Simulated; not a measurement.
# F on a Mo(100) slab cut from the Im-3m phase: a line through an energy map, part 2 of 4

One line of a two-coordinate grid on F on a Mo(100) slab cut from the Im-3m phase (4 atoms of substrate and one adsorbate in a 1 × 1 cell): height of F5 above the plane of Mo4 is varied, at position of F5 along the first surface vector, from above Mo4 = 1.05 Å.

DFT PBE, scalar-relativistic, plane waves, PAW. Earlier steps stand in the parts before.

## Step 5: Grid point (1.05 Å, 1.94 Å)

The COD entry's cell or inner coordinates are ideal or old and differ from later refinements, so a difference from it is no clean test against experiment.

input.yaml

```yaml
crystal:
  lattice:
    - [3.1604678736, 0.0, 0.0]
    - [0.0, 3.1604678736, 0.0]
    - [0.0, 0.0, 21.5883895098]
  atoms:
    - { symbol: Mo, position: [0.5, 0.5, 0.18528478] }
    - { symbol: Mo, position: [0.0, 0.0, 0.2584831042] }
    - { symbol: Mo, position: [0.5, 0.5, 0.3340309611] }
    - { symbol: Mo, position: [0.0, 0.0, 0.3978244651] }
    - { symbol: F, position: [0.3333333333, 0.0, 0.4876875834], spin: 1.0 }
basis:
  ecutwfc: 420
kpoints:
  mp_grid: { grid: [8, 8, 1] }
hamiltonian:
  xc: pbe
  pseudopotentials: { kind: paw, paw: { folder: soft_1 } }
scf:
  occupations: { method: gaussian, width: 0.1 }
output:
  forces: true
  eigenvalues: true
  populations: true
magnetization:
  spin_polarized: true
efield:
  axis: 3
  dipole_correction: true
  ramp_width: 0.04
```

Launch:

```console
dft run input.yaml --threads 1 --pin off --max-ram 3072MiB --backend cpu --events-out ev --progress --plain --runs-dir out
```

The log of the run:

```text
Warning: RAYON_NUM_THREADS=1 ignored (pool sized by the plan → 1); use --threads N
[... 9 set-up lines as earlier in the session ...]
Crystal: 5 atoms, lattice volume = 215.637 Å³
Basis set: ecut = 420 eV, 4241 PW (Γ), exchange–correlation on 48×48×300 points (8 copies of the dense FFT grid, shifted against one another)
Bands: 39, of which v1, the nominal top of the filled ones, is band 32 counted from 1 (31 counted from 0)
[... 1 set-up line as earlier in the session ...]
k-points: 25 of 64 (time reversal used)
[... 6 set-up lines as earlier in the session ...]
Starting moments: Σ|m| = 1 μB on 1 of 5 sites
[... 2 set-up lines as earlier in the session ...]
SCF iter   1: F=—  HF=-20632.064534 eV  |F-HF|=—  |Δ(HF+E_count)|=         —  Δρ=4.95e-2 (↑3.37e-2 ↓4.95e-2)  dr2=3.39e1  dr2_m=1.07e0  M=0.016 μB ∫|m|=0.137 μB  β_m=0.30  ethr=3.10e-3  p=-0.000 e·Å  D=-1.51e-8 V/Å  ΔV_dip=0.00 eV  dr2_dipole=6.01e0  V_vac-E_F(+/−)=6.09/6.09 eV  ⟨swp⟩=8.7  Hψ=9595  notcnv=0
Mixer restart at iter 1: flushing history
efield: sawtooth ramp at fractional position 0.8165 (placed from the atoms, in the widest stretch of the axis that holds none; the zero of the levels goes with the place), width 0.0400; the density the first Hamiltonian is built on has a dipole p = -0.000 e·Å; the dipole correction subtracts the counter field D = -1.51e-8 V/Å, which shifts the + side's vacuum level by +0.00 eV against the − side's; the planar-averaged density in the ramp window peaks in size at 6.2e-7 e/Å³
preconditioner: auto → LDOS  [metal: Δε(μ)=0.015 eV  Ē_g=4.589 eV  σ=0.100 eV  W_gap=0.08  n_scr=42 (ndim 8)  ℏωp=13.6 eV  f_vac=0.567  D(μ)=3.85/eV (n_scr^D=12)]
spin=Collinear: LDOS preconditioning applied to the charge; magnetization (m = ρ↑ − ρ↓) channel mixes plain (no charge-response kernel on spin).
SCF iter   2: F=—  HF=-20629.619925 eV  |F-HF|=—  |Δ(HF+E_count)|=    2.44e0  Δρ=2.92e-2 (↑2.21e-2 ↓2.92e-2)  dr2=8.56e0  dr2_m=5.47e-1  M=0.018 μB ∫|m|=0.116 μB  β_m=0.47  ethr=3.10e-3  p=-0.106 e·Å  D=-8.88e-2 V/Å  ΔV_dip=1.92 eV  dr2_dipole=1.79e0  V_vac-E_F(+/−)=6.77/4.85 eV  ⟨swp⟩=4.0  Hψ=4813  notcnv=0  defer=93
density mixer auto → msr1: a metal under ldos (density of states about μ 1.80 of a free-electron gas's, 42 screened modes)
SCF iter   3: F=—  HF=-20628.898377 eV  |F-HF|=—  |Δ(HF+E_count)|=   7.22e-1  Δρ=8.67e-3 (↑8.67e-3 ↓7.67e-3)  dr2=5.85e-1  dr2_m=6.47e-2  M=0.011 μB ∫|m|=0.064 μB  β_m=0.63  ethr=3.10e-3  p=-0.271 e·Å  D=-2.27e-1 V/Å  ΔV_dip=4.91 eV  dr2_dipole=1.41e-1  V_vac-E_F(+/−)=8.38/3.47 eV  ⟨swp⟩=3.9  Hψ=4898  notcnv=0  defer=95
SCF iter   4: F=—  HF=-20628.897229 eV  |F-HF|=—  |Δ(HF+E_count)|=   1.15e-3  Δρ=3.82e-3 (↑3.82e-3 ↓3.54e-3)  dr2=6.01e-2  dr2_m=1.49e-2  M=0.005 μB ∫|m|=0.030 μB  β_m=0.76  ethr=9.29e-4  p=-0.258 e·Å  D=-2.16e-1 V/Å  ΔV_dip=4.67 eV  dr2_dipole=7.68e-3  V_vac-E_F(+/−)=8.56/3.89 eV  ⟨swp⟩=2.1  Hψ=2630  notcnv=0  defer=92
SCF iter   5: F=—  HF=-20628.900181 eV  |F-HF|=—  |Δ(HF+E_count)|=   2.95e-3  Δρ=1.53e-3 (↑1.31e-3 ↓1.53e-3)  dr2=1.96e-2  dr2_m=1.49e-3  M=0.002 μB ∫|m|=0.011 μB  β_m=0.67  ethr=9.54e-5  p=-0.268 e·Å  D=-2.24e-1 V/Å  ΔV_dip=4.85 eV  dr2_dipole=3.69e-4  V_vac-E_F(+/−)=8.69/3.84 eV  ⟨swp⟩=2.5  Hψ=2924  notcnv=0  defer=92
SCF iter   6: F=—  HF=-20628.898615 eV  |F-HF|=—  |Δ(HF+E_count)|=   1.57e-3  Δρ=4.13e-4 (↑4.11e-4 ↓4.13e-4)  dr2=2.17e-3  dr2_m=1.22e-4  M=0.001 μB ∫|m|=0.005 μB  β_m=0.65  ethr=3.11e-5  p=-0.270 e·Å  D=-2.26e-1 V/Å  ΔV_dip=4.88 eV  dr2_dipole=2.99e-4  V_vac-E_F(+/−)=8.73/3.84 eV  ⟨swp⟩=2.2  Hψ=2682  notcnv=0  defer=92
SCF iter   7: F=—  HF=-20628.898593 eV  |F-HF|=—  |Δ(HF+E_count)|=   2.20e-5  Δρ=1.43e-4 (↑1.24e-4 ↓1.43e-4)  dr2=1.63e-4  dr2_m=2.07e-5  M=0.000 μB ∫|m|=0.003 μB  β_m=0.70  ethr=3.45e-6  p=-0.270 e·Å  D=-2.27e-1 V/Å  ΔV_dip=4.89 eV  dr2_dipole=4.24e-5  V_vac-E_F(+/−)=8.74/3.84 eV  ⟨swp⟩=2.4  Hψ=2867  notcnv=0  defer=92
SCF iter   8: F=—  HF=-20628.898626 eV  |F-HF|=—  |Δ(HF+E_count)|=   3.31e-5  Δρ=3.84e-5 (↑3.47e-5 ↓3.84e-5)  dr2=1.34e-5  dr2_m=1.33e-6  M=0.000 μB ∫|m|=0.001 μB  β_m=0.67  ethr=2.59e-7  p=-0.271 e·Å  D=-2.27e-1 V/Å  ΔV_dip=4.90 eV  dr2_dipole=1.29e-6  V_vac-E_F(+/−)=8.74/3.84 eV  ⟨swp⟩=2.5  Hψ=3175  notcnv=0  defer=92
SCF iter   9: F=—  HF=-20628.898629 eV  |F-HF|=—  |Δ(HF+E_count)|=   3.14e-6  Δρ=1.38e-5 (↑1.38e-5 ↓9.86e-6)  dr2=1.14e-6  dr2_m=7.82e-8  M=0.000 μB ∫|m|=0.001 μB  β_m=0.69  ethr=2.13e-8  p=-0.271 e·Å  D=-2.27e-1 V/Å  ΔV_dip=4.90 eV  dr2_dipole=1.63e-7  V_vac-E_F(+/−)=8.74/3.84 eV  ⟨swp⟩=3.0  Hψ=3326  notcnv=0  defer=92
SCF iter  10: F=—  HF=-20628.898630 eV  |F-HF|=—  |Δ(HF+E_count)|=   7.11e-7  Δρ=4.06e-6 (↑4.06e-6 ↓3.84e-6)  dr2=2.66e-7  dr2_m=3.02e-9  M=0.000 μB ∫|m|=0.001 μB  β_m=0.75  ethr=1.81e-9  p=-0.271 e·Å  D=-2.27e-1 V/Å  ΔV_dip=4.90 eV  dr2_dipole=7.48e-8  V_vac-E_F(+/−)=8.74/3.84 eV  ⟨swp⟩=2.3  Hψ=2955  notcnv=0  defer=92
SCF iter  11: F=—  HF=-20628.898630 eV  |F-HF|=—  |Δ(HF+E_count)|=   2.43e-7  Δρ=2.04e-6 (↑2.03e-6 ↓2.04e-6)  dr2=6.15e-8  dr2_m=1.18e-9  M=0.000 μB ∫|m|=0.001 μB  β_m=0.71  ethr=4.22e-10  p=-0.271 e·Å  D=-2.27e-1 V/Å  ΔV_dip=4.90 eV  dr2_dipole=1.70e-8  V_vac-E_F(+/−)=8.74/3.84 eV  ⟨swp⟩=2.1  Hψ=2740  notcnv=0  defer=92
SCF iter  12: F=—  HF=-20628.898630 eV  |F-HF|=—  |Δ(HF+E_count)|=   2.88e-8  Δρ=1.11e-6 (↑1.11e-6 ↓8.22e-7)  dr2=7.32e-9  dr2_m=1.02e-9  M=0.000 μB ∫|m|=0.000 μB  β_m=0.74  ethr=9.77e-11  p=-0.271 e·Å  D=-2.27e-1 V/Å  ΔV_dip=4.90 eV  dr2_dipole=4.79e-11  V_vac-E_F(+/−)=8.74/3.84 eV  ⟨swp⟩=2.3  Hψ=2797  notcnv=0  defer=92
SCF iter  13: F=—  HF=-20628.898630 eV  |F-HF|=—  |Δ(HF+E_count)|=   1.42e-8  Δρ=5.80e-7 (↑4.63e-7 ↓5.80e-7)  dr2=7.87e-10  dr2_m=4.72e-10  M=0.000 μB ∫|m|=0.000 μB  β_m=0.87  ethr=1.16e-11  p=-0.271 e·Å  D=-2.27e-1 V/Å  ΔV_dip=4.90 eV  dr2_dipole=2.04e-11  V_vac-E_F(+/−)=8.74/3.84 eV  ⟨swp⟩=2.5  Hψ=2950  notcnv=0  defer=92
SCF iter  14: F=—  HF=-20628.898630 eV  |F-HF|=—  |Δ(HF+E_count)|=   1.95e-9  Δρ=4.30e-7 (↑4.30e-7 ↓3.88e-7)  dr2=5.86e-10  dr2_m=2.66e-10  M=0.000 μB ∫|m|=0.000 μB  β_m=0.90  ethr=1.25e-12  p=-0.271 e·Å  D=-2.27e-1 V/Å  ΔV_dip=4.90 eV  dr2_dipole=1.98e-12  V_vac-E_F(+/−)=8.74/3.84 eV  ⟨swp⟩=9.8  Hψ=8910  notcnv=0
SCF iter  15: F=—  HF=-20628.898630 eV  |F-HF|=—  |Δ(HF+E_count)|=  7.39e-10  Δρ=3.47e-7 (↑3.47e-7 ↓2.29e-7)  dr2=4.68e-10  dr2_m=1.19e-10  M=0.000 μB ∫|m|=0.000 μB  β_m=0.95  ethr=1.00e-12  p=-0.271 e·Å  D=-2.27e-1 V/Å  ΔV_dip=4.90 eV  dr2_dipole=3.96e-11  V_vac-E_F(+/−)=8.74/3.84 eV  ⟨swp⟩=2.3  Hψ=3794  notcnv=0
SCF iter  16: F=-20628.898630 eV  HF=-20628.898630 eV  |F-HF|=1.75e-10  |Δ(HF+E_count)|=  4.62e-10  Δρ=2.52e-7 (↑1.45e-7 ↓2.52e-7)  dr2=3.38e-10  dr2_m=5.66e-11  M=0.000 μB ∫|m|=0.000 μB  ethr=1.00e-12  p=-0.271 e·Å  D=-2.27e-1 V/Å  ΔV_dip=4.90 eV  dr2_dipole=1.84e-11  V_vac-E_F(+/−)=8.74/3.84 eV  ⟨swp⟩=2.0  Hψ=3644  notcnv=0
SCF 1 converged in 16 iterations: F = -20628.898630 eV  dr2 = 3.38e-10
WARN: the starting moments were not kept: the SCF closed with an absolute magnetisation of 1.2e-4 μB, where they sum to 1 μB in size (1 site). That is at most 0.1 of that sum. Measured as dr2_m measures the in/out step, that magnetisation stands 1.4e-9 eV from none, at or under the dr2_threshold of 1.0e-7 eV: it is no larger than a step whose dr2_m would equal this threshold. The system may hold no moment; this SCF shows only that its start led to no more than that. To try another start: raise the starting moments (crystal.atoms[].spin, magnetization.per_species, magnetization.initial_magnetization, or on a non-collinear deck that types none of these the spinor_matrix: blocks that start its atoms; where the total moment is fixed, keep their sum and leave initial_magnetization as it is; typed ones take the place of any that the run laid by itself, positive ones on a crystal's lanthanoids without a Hubbard term where scf.initial_density.shell_occupations: [] is typed) or, if the notice of its spin-set hold's release reads "site moments contracting" or "site moments show no strong build", lengthen the hold (scf.mixing.spin_hold: { on: { confirm: 4 } }). Each may lead to a state that holds a moment. A second SCF, from the converged charge density, with the starting moments and any scf.initial_density.shell_occupations laid on it anew, would have followed, and was not run: the deck does not ask for one (magnetization.retry_lost_moments is false, the default). To let it run, set magnetization.retry_lost_moments: true and run the deck again, where that key's refused combinations let it; where memory then withholds it, that run's warning says so.
SCF converged after 16 iterations
Magnetization: 0.0000 μB (31.5000 up, 31.5000 down)
Absolute magnetization: 0.0001 μB (∫|ρ↑−ρ↓|, with the PAW one-centre terms)
Spin contamination: 0.0000 ħ² per cell (⟨S²⟩ above its minimum at these occupations)
Per-site moments (μB) at R_I (Å): [(5.172687772386194e-5, 1.1290312542858825), (-1.9177606318897944e-5, 1.1290312542858825), (6.218921453986697e-6, 1.0828384840602445), (-1.2545779413158967e-5, 0.9106295744860826), (-3.2266980059614876e-7, 0.9106295744860826)]
Free energy (F): -20628.898630 eV
Harris-Foulkes:  -20628.898630 eV  (|F-HF|=1.75e-10)
Internal energy: -20628.878499 eV  (E = F + TS)
E sigma→0 (E₀):  -20628.888565 eV
Entropy (-TS):   -0.020131 eV (-4.026 meV/atom)
Fermi energy:    1.974227 eV
Dipole field:    D = -0.227029 V/Å  (p = -0.270547 e·Å, saw-weighted, corrected)
Work function:   Φ+ = 8.7397 eV   Φ− = 3.8385 eV
Levels:          The Fermi level and band energies are counted from a zero that moves with the ramp; work functions are not
--- Per-component energies (eV) ---
  E_band       = -1309.973507
  E_kinetic    = 1873.641259
  E_local      = -60466.319328  (includes V_loc(G=0)·N_el)
  E_nonlocal   = 683.256084
  E_hartree    = 29142.765383
  E_xc         = -775.239167
  E_vxc        = -968.454305  (∫ρ·V_xc dr)
  E_paw        = -13051.664252  (= ΣΔE_a)
  E_vpaw       = -711.192750  (= ΣTr[D̂ρ^β])
  E_aug_tail   = 0.000865  (compensation charges beyond the density's cutoff)
  E_efield     = 0.030711  (sawtooth field / dipole correction)
  E_vefield    = -6.438002  (∫n·V_field dr)
  E_ewald      = 21964.649945
  E_smearing   = -0.020131  (= −TS)
  E_closure    = 0.000000  (closes the sum)
  Σ components = -20628.898630   (vs F -20628.898630, Δ=0.00e0)
--- Forces (eV/Å), atoms counted from 1 ---
  atom   1  Mo    -0.00368846     0.00000000     1.89076855
  atom   2  Mo     0.01660053     0.00000000    -2.07853233
  atom   3  Mo    -0.20318431     0.00000000    -0.95981286
  atom   4  Mo     0.93705492     0.00000000     4.34893932
  atom   5  F     -0.74678103     0.00000000    -3.20136876
  max |Σ_I F_I| component: 6.08e-6 eV/Å
--- Band table (eV; the first three rows and the last of 50) ---
  k-point 0 ↑: bands = ["-59.1563", "-58.8804", "-58.6697", "-58.5463", "-33.3370", "-33.3281", "-33.2797", "-33.1539", "-32.9232", "-32.9081", "-32.8243", "-32.5033", "-32.4770", "-32.4544", "-32.3189", "-32.3108", "-19.2434", "-4.0793", "-2.8639", "-2.4646", "-2.1478", "-1.3975", "-1.1682", "-1.0716", "-0.1327", "0.0580", "1.0170", "1.0635", "1.0646", "1.3498", "1.6690", "1.6816", "1.9670", "2.4150", "2.9219", "2.9586", "3.2866", "4.1737", "4.5032"]
  k-point 1 ↑: bands = ["-59.1427", "-58.8719", "-58.6763", "-58.5511", "-33.4108", "-33.3267", "-33.2960", "-33.0958", "-33.0286", "-32.9081", "-32.6981", "-32.5889", "-32.5190", "-32.3755", "-32.3465", "-32.3417", "-19.2321", "-3.7869", "-2.6640", "-2.2993", "-2.0236", "-1.4405", "-1.0868", "-0.8164", "-0.3102", "0.0980", "0.4964", "0.7610", "0.8908", "1.4953", "1.7149", "1.7991", "2.0945", "2.1848", "3.0891", "3.3800", "3.5069", "3.9619", "4.1642"]
  k-point 2 ↑: bands = ["-59.1077", "-58.8489", "-58.6967", "-58.5627", "-33.5410", "-33.4271", "-33.2051", "-33.1341", "-33.0552", "-32.8679", "-32.6603", "-32.5986", "-32.5708", "-32.4316", "-32.3979", "-32.3250", "-19.2047", "-3.0908", "-2.3426", "-2.1724", "-1.5567", "-1.4541", "-1.0287", "-0.7044", "-0.0756", "-0.0432", "0.2140", "0.4037", "1.1542", "1.3699", "1.5420", "1.7401", "1.8869", "2.7349", "3.0180", "3.4954", "3.8132", "4.0088", "4.1408"]
  k-point 24 ↓: bands = ["-59.0312", "-58.7706", "-58.7372", "-58.5600", "-33.7156", "-33.6858", "-33.2181", "-33.1994", "-33.1932", "-32.8821", "-32.8150", "-32.7253", "-32.6291", "-32.6132", "-32.3690", "-32.3627", "-19.0976", "-2.3678", "-2.1669", "-1.4327", "-1.1340", "-1.0696", "-0.9183", "-0.9066", "-0.2834", "-0.2597", "0.0168", "0.1319", "1.0729", "1.3116", "3.6651", "3.7932", "3.8055", "4.1109", "4.1174", "4.4354", "4.5368", "4.6255", "4.6978"]
--- Löwdin populations: 5 sites ---
  site symbol       q [e]    m [muB]
     0     Mo     14.0087     0.0001
     1     Mo     13.8503    -0.0000
     2     Mo     13.8984     0.0000
     3     Mo     13.4923    -0.0000
     4      F      7.4231    -0.0000
  spilling = 0.005196 (of n_electrons = 63.000000)
```

It took 21 s on 1 thread of AMD EPYC 9R45 (Zen 5), shared host; peak memory 0.62 GiB.

Read from this run: work function 8.74 eV (top face), 3.84 eV (bottom face); dipole along +c -0.271 e·Å per cell.

## Step 6: Grid point (1.05 Å, 2.27 Å)

Edit input.yaml of step 5 so:

```diff
@@ -10,3 +10,3 @@
     - { symbol: Mo, position: [0.0, 0.0, 0.3978244651] }
-    - { symbol: F, position: [0.3333333333, 0.0, 0.4876875834], spin: 1.0 }
+    - { symbol: F, position: [0.3333333333, 0.0, 0.5029735778], spin: 1.0 }
 basis:
```

Launch:

```console
dft run input.yaml --threads 1 --pin off --max-ram 3072MiB --backend cpu --events-out ev --progress --plain --runs-dir out
```

The log of the run:

```text
[... 47 lines left out ...]
SCF 1 converged in 18 iterations: F = -20627.721138 eV  dr2 = 2.37e-10
WARN: the starting moments were not kept: the SCF closed with an absolute magnetisation of 1.0e-4 μB, where they sum to 1 μB in size (1 site). That is at most 0.1 of that sum. Measured as dr2_m measures the in/out step, that magnetisation stands 8.2e-10 eV from none, at or under the dr2_threshold of 1.0e-7 eV: it is no larger than a step whose dr2_m would equal this threshold. The system may hold no moment; this SCF shows only that its start led to no more than that. To try another start: raise the starting moments (crystal.atoms[].spin, magnetization.per_species, magnetization.initial_magnetization, or on a non-collinear deck that types none of these the spinor_matrix: blocks that start its atoms; where the total moment is fixed, keep their sum and leave initial_magnetization as it is; typed ones take the place of any that the run laid by itself, positive ones on a crystal's lanthanoids without a Hubbard term where scf.initial_density.shell_occupations: [] is typed) or, if the notice of its spin-set hold's release reads "site moments contracting" or "site moments show no strong build", lengthen the hold (scf.mixing.spin_hold: { on: { confirm: 4 } }). Each may lead to a state that holds a moment. A second SCF, from the converged charge density, with the starting moments and any scf.initial_density.shell_occupations laid on it anew, would have followed, and was not run: the deck does not ask for one (magnetization.retry_lost_moments is false, the default). To let it run, set magnetization.retry_lost_moments: true and run the deck again, where that key's refused combinations let it; where memory then withholds it, that run's warning says so.
SCF converged after 18 iterations
Magnetization: -0.0000 μB (31.5000 up, 31.5000 down)
Absolute magnetization: 0.0001 μB (∫|ρ↑−ρ↓|, with the PAW one-centre terms)
Spin contamination: 0.0000 ħ² per cell (⟨S²⟩ above its minimum at these occupations)
Per-site moments (μB) at R_I (Å): [(-3.250435608280842e-5, 1.1290312542858825), (1.1160587967684617e-5, 1.1290312542858825), (-7.547633046368146e-6, 1.0828384840602445), (2.348655398762313e-5, 1.0323004896788999), (1.5540436785935337e-6, 1.0323004896788999)]
Free energy (F): -20627.721138 eV
Harris-Foulkes:  -20627.721138 eV  (|F-HF|=1.35e-10)
Internal energy: -20627.699236 eV  (E = F + TS)
E sigma→0 (E₀):  -20627.710187 eV
Entropy (-TS):   -0.021903 eV (-4.381 meV/atom)
Fermi energy:    1.448643 eV
Dipole field:    D = -0.289537 V/Å  (p = -0.345037 e·Å, saw-weighted, corrected)
Work function:   Φ+ = 10.0911 eV   Φ− = 3.8405 eV
Levels:          The Fermi level and band energies are counted from a zero that moves with the ramp; work functions are not
--- Per-component energies (eV) ---
  E_band       = -1329.808638
  E_kinetic    = 1871.366959
  E_local      = -59042.702708  (includes V_loc(G=0)·N_el)
  E_nonlocal   = 683.674982
  E_hartree    = 28423.158901
  E_xc         = -774.266275
  E_vxc        = -967.121210  (∫ρ·V_xc dr)
  E_paw        = -13051.376120  (= ΣΔE_a)
  E_vpaw       = -710.816923  (= ΣTr[D̂ρ^β])
  E_aug_tail   = 0.000869  (compensation charges beyond the density's cutoff)
  E_efield     = 0.049950  (sawtooth field / dipole correction)
  E_vefield    = -10.529918  (∫n·V_field dr)
  E_ewald      = 21262.394206
  E_smearing   = -0.021903  (= −TS)
  E_closure    = -0.000000  (closes the sum)
  Σ components = -20627.721138   (vs F -20627.721138, Δ=0.00e0)
--- Forces (eV/Å), atoms counted from 1 ---
  atom   1  Mo    -0.00161623     0.00000000     1.87300126
  atom   2  Mo     0.01415616     0.00000000    -2.03397094
  atom   3  Mo    -0.13795309     0.00000000    -0.75235620
  atom   4  Mo     0.74377297     0.00000000     4.53654824
  atom   5  F     -0.61836208     0.00000000    -3.62321459
  max |Σ_I F_I| component: 7.77e-6 eV/Å
--- Band table (eV; the first three rows and the last of 50) ---
  k-point 0 ↑: bands = ["-59.6077", "-59.3860", "-59.1738", "-59.0622", "-33.7933", "-33.7713", "-33.7660", "-33.6585", "-33.4208", "-33.4113", "-33.3209", "-32.9937", "-32.9784", "-32.9600", "-32.8288", "-32.8220", "-18.3276", "-4.5607", "-3.3231", "-2.9193", "-2.4851", "-1.7543", "-1.5742", "-0.3954", "0.5123", "0.5365", "0.5384", "0.6524", "0.7830", "0.9078", "1.1708", "1.2150", "1.4476", "1.9124", "2.4195", "2.4378", "2.7726", "3.6205", "4.0032"]
  k-point 1 ↑: bands = ["-59.5922", "-59.3782", "-59.1813", "-59.0671", "-33.8754", "-33.7997", "-33.7567", "-33.5937", "-33.5238", "-33.4056", "-33.1987", "-33.0871", "-33.0088", "-32.8795", "-32.8594", "-32.8533", "-18.3165", "-4.2655", "-3.1137", "-2.7160", "-2.3451", "-1.8396", "-1.2694", "-0.4033", "-0.0029", "0.2436", "0.3585", "0.5935", "0.7908", "0.9872", "1.2190", "1.3287", "1.5855", "1.6585", "2.5653", "2.8588", "3.0105", "3.4535", "3.6319"]
  k-point 2 ↑: bands = ["-59.5512", "-59.3575", "-59.2051", "-59.0790", "-34.0113", "-33.9101", "-33.6613", "-33.6182", "-33.5558", "-33.3658", "-33.1509", "-33.0993", "-33.0616", "-32.9385", "-32.9137", "-32.8344", "-18.2895", "-3.5690", "-2.7876", "-2.3620", "-1.9613", "-1.9302", "-0.7060", "-0.3904", "-0.2935", "-0.2267", "0.2815", "0.6004", "0.8261", "0.8895", "1.0487", "1.2591", "1.3846", "2.2163", "2.5052", "2.9749", "3.3139", "3.4623", "3.6696"]
  k-point 24 ↓: bands = ["-59.4586", "-59.2859", "-59.2549", "-59.0765", "-34.1854", "-34.1732", "-33.7136", "-33.7027", "-33.6080", "-33.3969", "-33.3180", "-33.2399", "-33.1229", "-33.1141", "-32.8723", "-32.8684", "-18.1785", "-2.7029", "-2.6239", "-1.4405", "-1.4378", "-0.9750", "-0.9248", "-0.8408", "-0.7322", "-0.1658", "-0.0274", "0.2496", "0.6405", "0.8367", "3.1489", "3.2443", "3.2875", "3.5013", "3.6070", "3.9837", "4.0230", "4.0970", "4.1240"]
--- Löwdin populations: 5 sites ---
  site symbol       q [e]    m [muB]
     0     Mo     14.0084    -0.0000
     1     Mo     13.8496     0.0000
     2     Mo     13.8950    -0.0000
     3     Mo     13.5445     0.0000
     4      F      7.3808     0.0000
  spilling = 0.005108 (of n_electrons = 63.000000)
```

It took 24 s on 1 thread of AMD EPYC 9R45 (Zen 5), shared host; peak memory 0.62 GiB.

This gives work function 10.09 eV (top face), 3.84 eV (bottom face); dipole along +c -0.345 e·Å per cell.

[end of part 2 of 4]
